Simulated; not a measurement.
# Hf2NO: what a guessed cell relaxes into, part 2 of 2

The task: take a trial cell of Hf2NO to zero force and stress.

DFT PBE, scalar-relativistic, plane waves, PAW.

### Step 4. Full relaxation

The end of the coarse run is made exact in the group found at a tolerance of 0.06 Å and reduced to its primitive cell.

Input file input.yaml:

```yaml
crystal:
  lattice:
    - [3.4876516844, 0.0, 0.0]
    - [0.0, 3.4876516844, 0.0]
    - [0.0, 0.0, 4.9581293189]
  atoms:
    - { symbol: Hf, position: [0.5, 0.0, 0.7370628716] }
    - { symbol: Hf, position: [0.0, 0.5, 0.2629371284] }
    - { symbol: "N", position: [0.0, 0.0, 0.5] }
    - { symbol: O, position: [0.5, 0.5, 0.0] }
basis:
  ecutwfc: 420
kpoints:
  mp_grid: { grid: [14, 14, 10] }
hamiltonian:
  xc: pbe
scf:
  occupations: { method: gaussian, width: 0.1 }
output:
  forces: true
  stress: true
  eigenvalues: true
relax:
  adjacent_minimum: "off"
  f_tol: 0.01
  max_steps: 80
  cell: { stress_tol: 0.05 }
```

The run is started by

```console
$ dft run input.yaml --threads 1 --pin off --max-ram 2560MiB --backend cpu --events-out ev --progress --plain --runs-dir out
```

Standard output (excerpt; [...] marks lines left out):

```text
Warning: RAYON_NUM_THREADS=1 ignored (pool sized by the plan → 1); use --threads N
[...]
Pseudopotentials: kind: paw
Pseudopotential: Hf, paw, valence charge 26, recommended cutoff 420 eV (normal), Hf.paw
Pseudopotential: N, paw, valence charge 5, recommended cutoff 420 eV (normal), N.paw
Pseudopotential: O, paw, valence charge 6, recommended cutoff 420 eV (normal), O.paw
Functional definition: PBE
[...]
Crystal: 4 atoms, lattice volume = 60.309 Å³
Basis set: ecut = 420 eV, 1181 PW (Γ), exchange–correlation on 48×48×72 points (8 copies of the dense FFT grid, shifted against one another)
Bands: 38, of which v1, the nominal top of the filled ones, is band 32 counted from 1 (31 counted from 0)
Symmetry: 8 space group operations
Space group: P-4m2 (ITA 115), of the structure as read, at distance tolerance 3.9e-5 Å
k-points: 216 of 1960 (time reversal used)
[...]
--- Stress (GPa, compression-positive) ---
       -0.004049      -0.000000       0.000000
       -0.000000      -0.004049       0.000000
        0.000000       0.000000      -0.001179
  P = ⅓ Tr σ = -0.0031 GPa (-0.031 kbar)
--- Band table (eV; the first three rows and the last of 216) ---
[...]
--- Relaxed structure (4 steps of the walk, 4 accepted, 1 SCFs on fresh bases) ---
  F+E_penalty+E_count = -32398.70200731 eV   max|allowed force component| = 2.870e-4 eV/Å   (the final SCF, on the basis selected at the relaxed cell)
  cell:  # Å, volume = 60.1876 Å³
    - [3.4864156679329694, 1.4558987160198876e-33, 2.3907825513742073e-20]
    - [1.4558987160198876e-33, 3.4864156679329694, -5.309748258425472e-33]
    - [3.398793840596005e-20, -7.548465528777891e-33, 4.9516333223648035]
  atoms:
    - { symbol: Hf, position: [0.5, 3.2787703817867005e-34, 0.7381408795262514] }
    - { symbol: Hf, position: [4.2536028426989123e-20, 0.5, 0.26185912047374865] }
    - { symbol: N, position: [-1.6490775148815707e-33, -1.0008878007559398e-34, 0.5] }
    - { symbol: O, position: [0.5, 0.5, 5.4667905108516635e-21] }
```

Wall time 3.4 min (1 thread of Intel Xeon Platinum 8259CL at 2.50GHz (Skylake/Cascade Lake), shared host); peak memory 0.69 GiB.

Relaxation path:

```
step  energy from step 1 (eV/cell)  largest force component (eV/Å)  pressure (GPa)  volume (Å³)
   1                        0.0000                          0.0666           -0.24        60.31
   2                       -0.0007                          0.0199            0.04        60.19
   3                       -0.0007                          0.0107           -0.10        60.22
   4                       -0.0008                          0.0002            0.01        60.19
   5                       -0.0005                          0.0003            0.00        60.19
```

Step 1 is the start. Step 5 repeats the geometry before it on a plane-wave basis chosen anew for that cell, so its energy need not be comparable with the rows above.

|  | before | after | change |
| --- | --- | --- | --- |
| a (Å) | 3.488 | 3.486 | 0.0 % |
| b (Å) | 3.488 | 3.486 | 0.0 % |
| c (Å) | 4.958 | 4.952 | -0.1 % |
| volume (Å³/atom) | 15.08 | 15.05 | -0.2 % |
| shortest distance (Å) | 2.103 | 2.105 | +0.1 % |
| space group (0.01 Å) | P-4m2 | P-4m2 | same |

Forces and stress were held to the start's 8 operations: a distortion of lower symmetry was not tested.

### Step 5. Summary of results

This closing draws on all 2 parts. Changes of volume or cell count from the first structure of part 1.

| quantity | value |
| --- | --- |
| symmetry at the end (tolerance 0.05 Å) | space group P-4m2 (No. 115) |
| conventional cell | a = 3.486 Å, b = 3.486 Å, c = 4.952 Å, α = 90.00°, β = 90.00°, γ = 90.00° |
| volume | 15.05 Å³/atom |
| energy over the elements (uncorrected; H, N, O, F and Cl as molecules) | -1.75 eV/atom |
| gap on the mesh | none (metal) |

The space group P-4m2 (No. 115) is kept, and the volume per atom shrinks by 10.9 % from the first guess. It lies below the elements, which doesn't yet make it stable: competing phases were not computed in this session. No finished test with a distortion of lower symmetry is shown, so the end may be a saddle point. Spin-orbit coupling is left out for Hf. Spin polarisation is off in the runs that give these values; a magnetic solution could lie lower.
